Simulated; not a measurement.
# AlClH₂O₂Si: a spread of methods and bases, part 2 of 2

Gaussian basis; the settings change from run to run. The steps go on from the part before.

### Step 7. r2SCAN50/ANO-RCC-VTZP

Options: charge +1, multiplicity 2, coordinates scaled by 1.25, D3(BJ) dispersion.

Input file in.yaml:

```yaml
crystal:
  periodic: [false, false, false]
  atoms:
    - {symbol: Cl, position_ang: [-2.880122, -3.002999, -0.625873]}
    - {symbol: Al, position_ang: [-1.113301, -1.175295, -0.248506]}
    - {symbol: O, position_ang: [-0.936049, 0.907591, -0.778678]}
    - {symbol: Si, position_ang: [0.919691, 0.927997, 0.186017]}
    - {symbol: O, position_ang: [0.806793, -1.088591, 0.729572]}
    - {symbol: H, position_ang: [0.955334, 2.064089, 1.648456]}
    - {symbol: H, position_ang: [2.324279, 1.282209, -0.968236]}
basis:
  gaussian: {orbitals: ANO-RCC-VTZP}
total_charge: 1
magnetization: {spin_polarized: true, initial_magnetization: 1}
hamiltonian: {xc: {name: r2SCAN50}, dispersion: d3bj}
```

Run with:

```console
> dft run in.yaml --threads 2 --pin off --events-out ev --progress --plain --max-ram 4352MiB
```

The program printed (excerpt; [...] marks lines left out):

```text
Warning: the engine holds no damping parameters fitted to this dispersion correction and functional, so the run takes those fitted to r2scan50 beside the three-body term, which d3bj leaves out (hamiltonian.dispersion, under Limitations)
Functional definition: r2SCAN50
  name "r2SCAN50"
  cite "Bursch, Neugebauer, Ehlert & Grimme, J. Chem. Phys. 156, 134105 (2022) doi:10.1063/5.0086040"
  cite "Furness, Kaplan, Ning, Perdew & Sun, J. Phys. Chem. Lett. 11, 8208 (2020) doi:10.1021/acs.jpclett.0c02405"
  cite "Furness, Kaplan, Ning, Perdew & Sun, J. Phys. Chem. Lett. 11, 9248 (2020) doi:10.1021/acs.jpclett.0c03077"
  parent r2scan
[...]
1834 factors; their error is unknown
[...]
mean field -31178.13354381 eV, -1145.7752744369 hartree, gradient 1.8e-5 eV, S^2 0.769686; 6 other end points of the search recorded, 0 dependent functions left out
reference -31178.13356012 eV, -1145.7752750364 hartree; 31, 30 occupied and 159, 160 virtual orbitals, 1834 factors
Total energy: -31178.20009870 eV, -1145.7777202842 hartree
Relativity: scalar
```

Run time: 1.9 min. Hardware: 2 threads of Arm Neoverse V1, shared host; peak memory 1.3 GiB.

⟨S²⟩ 0.770.

### Step 8. wPBEh/cc-pVDZ

This run has a grid of angular degree 11, high accuracy.

Input file in.yaml:

```yaml
crystal:
  periodic: [false, false, false]
  atoms:
    - {symbol: Cl, position_ang: [-2.304098, -2.402399, -0.500699]}
    - {symbol: Al, position_ang: [-0.890641, -0.940236, -0.198805]}
    - {symbol: O, position_ang: [-0.748839, 0.726073, -0.622943]}
    - {symbol: Si, position_ang: [0.735753, 0.742397, 0.148814]}
    - {symbol: O, position_ang: [0.645435, -0.870873, 0.583657]}
    - {symbol: H, position_ang: [0.764267, 1.651271, 1.318765]}
    - {symbol: H, position_ang: [1.859423, 1.025767, -0.774589]}
basis:
  gaussian: {orbitals: cc-pVDZ, final_grid: {core_spheres: 5, valence_spheres: 4, degree: 11}}
hamiltonian: {xc: {name: wPBEh}}
accuracy: high
output: {forces: true}
```

Launched as before.

The program printed (excerpt; [...] marks lines left out):

```text
Functional definition: wPBEh
  name "wPBEh"
  cite "Heyd, Scuseria & Ernzerhof, J. Chem. Phys. 118, 8207 (2003) doi:10.1063/1.1564060"
  cite "Krukau, Vydrov, Izmaylov & Scuseria, J. Chem. Phys. 125, 224106 (2006) doi:10.1063/1.2404663"
  cite "Heyd & Scuseria, J. Chem. Phys. 120, 7274 (2004) doi:10.1063/1.1668634"
  cite "Ernzerhof & Perdew, J. Chem. Phys. 109, 3313 (1998) doi:10.1063/1.476928"
  cite "Perdew, Burke & Ernzerhof, Phys. Rev. Lett. 77, 3865 (1996) doi:10.1103/PhysRevLett.77.3865"
  parent pbe
[...]
2070 factors; integrals over basis functions are off by at most 3.7e-9 eV
106 factors; integrals over basis functions are off by at most 1.2e-9 eV
[...]
mean field -31116.21094718 eV, -1143.4996609835 hartree, gradient 6.7e-8 eV, S^2 0.000000; 0 other end points of the search recorded, 0 dependent functions left out
[...]
reference -31116.21095078 eV, -1143.4996611159 hartree; 31, 31 occupied and 61, 61 virtual orbitals, 2070 factors
Total energy: -31116.21095078 eV, -1143.4996611159 hartree
Atom 0 at    -2.304098    -2.402399    -0.500699 Å, force    -0.317493    -0.328539    -0.067932 eV/Å
Atom 1 at    -0.890641    -0.940236    -0.198805 Å, force    -0.839203    -0.868513    -0.179770 eV/Å
Atom 2 at    -0.748839     0.726073    -0.622943 Å, force    -0.951094     0.710477    -0.709342 eV/Å
Atom 3 at     0.735753     0.742397     0.148814 Å, force     1.334007     1.380200     0.285160 eV/Å
Atom 4 at     0.645435    -0.870873     0.583657 Å, force     0.603219    -1.069820     0.635771 eV/Å
Atom 5 at     0.764267     1.651271     1.318765 Å, force    -0.015273     0.145573     0.210322 eV/Å
Atom 6 at     1.859423     1.025767    -0.774589 Å, force     0.185836     0.030623    -0.174208 eV/Å
Dipole moment:    -0.048197    -0.049825    -0.010245 e Å
```

Wall time 4.6 s (2 threads of Arm Neoverse V1, shared host).

Largest force 1.941 eV/Å, dipole 0.34 D.

### Step 9. r2SCAN0/def2-TZVPP

Set apart from the defaults: density fitting with cc-pVTZ-jkfit, D3(BJ) dispersion, relativity set to scalar, high accuracy, the search for lower states set to full.

Edit in.yaml of step 8 so:

```diff
@@ -11,5 +11,6 @@
 basis:
-  gaussian: {orbitals: cc-pVDZ, final_grid: {core_spheres: 5, valence_spheres: 4, degree: 11}}
-hamiltonian: {xc: {name: wPBEh}}
+  gaussian: {orbitals: def2-TZVPP, fitting: {mean_field: cc-pVTZ-jkfit}}
+hamiltonian: {xc: {name: r2SCAN0}, dispersion: d3bj, pseudopotentials: {relativity: scalar}}
 accuracy: high
+scf: {lower_state_search: full}
 output: {forces: true}
```

Same command.

The program printed (excerpt; [...] marks lines left out):

```text
Warning: the engine holds no damping parameters fitted to this dispersion correction and functional, so the run takes those fitted to r2scan0 beside the three-body term, which d3bj leaves out (hamiltonian.dispersion, under Limitations)
Functional definition: r2SCAN0
  name "r2SCAN0"
  cite "Bursch, Neugebauer, Ehlert & Grimme, J. Chem. Phys. 156, 134105 (2022) doi:10.1063/5.0086040"
  cite "Furness, Kaplan, Ning, Perdew & Sun, J. Phys. Chem. Lett. 11, 8208 (2020) doi:10.1021/acs.jpclett.0c02405"
  cite "Furness, Kaplan, Ning, Perdew & Sun, J. Phys. Chem. Lett. 11, 9248 (2020) doi:10.1021/acs.jpclett.0c03077"
  parent r2scan
[...]
581 factors; integrals over basis functions are off by at most 1.4e0 eV
[...]
mean field -31190.21269731 eV, -1146.2191751407 hartree, gradient 9.6e-8 eV, S^2 0.000000; 0 other end points of the search recorded, 0 dependent functions left out
[...]
reference -31190.21269808 eV, -1146.2191751689 hartree; 31, 31 occupied and 185, 185 virtual orbitals, 581 factors
Total energy: -31190.26934580 eV, -1146.2212569343 hartree
Relativity: scalar
Atom 0 at    -2.304098    -2.402399    -0.500699 Å, force     0.110120     0.113914     0.023530 eV/Å
Atom 1 at    -0.890641    -0.940236    -0.198805 Å, force     0.116174     0.119787     0.024280 eV/Å
Atom 2 at    -0.748839     0.726073    -0.622943 Å, force     0.249944    -0.247880     0.205429 eV/Å
Atom 3 at     0.735753     0.742397     0.148814 Å, force    -0.128963    -0.133538    -0.027760 eV/Å
Atom 4 at     0.645435    -0.870873     0.583657 Å, force    -0.215064     0.284692    -0.196977 eV/Å
Atom 5 at     0.764267     1.651271     1.318765 Å, force    -0.001036    -0.105656    -0.138633 eV/Å
Atom 6 at     1.859423     1.025767    -0.774589 Å, force    -0.131174    -0.031318     0.110130 eV/Å
Dipole moment:    -0.057661    -0.059621    -0.012275 e Å
```

Wall time 21 s (2 threads of Arm Neoverse V1, shared host).

Largest force 0.408 eV/Å, dipole 0.40 D.

### Step 10. PBE0-DH/6-31G

This run has charge +1, multiplicity 2.

Edit in.yaml of step 9 so:

```diff
@@ -11,6 +11,5 @@
 basis:
-  gaussian: {orbitals: def2-TZVPP, fitting: {mean_field: cc-pVTZ-jkfit}}
-hamiltonian: {xc: {name: r2SCAN0}, dispersion: d3bj, pseudopotentials: {relativity: scalar}}
-accuracy: high
-scf: {lower_state_search: full}
-output: {forces: true}
+  gaussian: {orbitals: 6-31G}
+total_charge: 1
+magnetization: {spin_polarized: true, initial_magnetization: 1}
+hamiltonian: {xc: {name: PBE0-DH}}
```

Same command.

The program printed (excerpt; [...] marks lines left out):

```text
Functional definition: PBE0-DH
  name "PBE0-DH"
  cite "Brémond & Adamo, J. Chem. Phys. 135, 024106 (2011) doi:10.1063/1.3604569"
  cite "Perdew, Burke & Ernzerhof, Phys. Rev. Lett. 77, 3865 (1996) doi:10.1103/PhysRevLett.77.3865"
[...]
632 factors; integrals over basis functions are off by at most 1.5e-4 eV
[...]
mean field -31091.60407859 eV, -1142.5953752422 hartree, gradient 9.1e-7 eV, S^2 0.778467; 10 other end points of the search recorded, 0 dependent functions left out
17 core orbitals not correlated: weight in the atoms' cores, before any rotation towards them, 1.000 or more for the frozen orbitals, at most 0.000 for the correlated occupied ones
reference -31091.60410055 eV, -1142.5953760490 hartree; 14, 13 occupied and 30, 31 virtual orbitals, 632 factors
second order -12.80113713 eV of doubles, -0.00000000 eV of singles
Total energy: -31093.20424269 eV, -1142.6541801881 hartree
```

Wall time 16 s (2 threads of Arm Neoverse V1, shared host).

⟨S²⟩ 0.778.

### Step 11. All runs side by side

```
                level  charge  multiplicity              geometry  functions  energy (eV)     time
       B2PLYP/cc-pVTZ       0             1  shaken, point charge        190   -31117.774     18 s
         SPW92/6-31G*       0             3               relaxed         91   -30992.762     12 s
      PBE0-DH/cc-pVTZ       0             1                scaled        190   -31107.927     18 s
     RPA/x2c-TZVPPall       0             1               relaxed        216   -31160.155    5.5 s
         B97M-V/6-31G       0             1                shaken         61   -31115.526    6.5 s
r2SCAN50/ANO-RCC-VTZP       1             2                scaled        190   -31178.200  1.9 min
        wPBEh/cc-pVDZ       0             1               relaxed         92   -31116.211    4.6 s
   r2SCAN0/def2-TZVPP       0             1               relaxed        216   -31190.269     21 s
        PBE0-DH/6-31G       1             2               relaxed         61   -31093.204     16 s
```

### Step 12. Results

What follows sums up all 2 parts.

```
                                         quantity                           value
                                             runs                               9
                                         quickest            wPBEh/cc-pVDZ, 4.6 s
                                          slowest  r2SCAN50/ANO-RCC-VTZP, 1.9 min
spread of total energies, same state and geometry                         74.1 eV
                  dipole, same state and geometry                  0.34 to 0.40 D
```

**Reading.** r2SCAN50/ANO-RCC-VTZP took 24 times as long as wPBEh/cc-pVDZ. The jobs differ in tasks and options as well as level. The totals spread over 74 eV; they can't be compared across methods or bases. Some of these runs are scalar-relativistic and others not, which shifts the totals of all-electron atoms past neon by eV; core potentials, where a basis has them, take the core out of the total altogether. At the PBE0-D4/def2-TZVP geometry and in the same state, runs without warnings or point charges leave forces up to 1.94 eV/Å (wPBEh/cc-pVDZ), against 5.7 eV/Å where the atoms were moved.
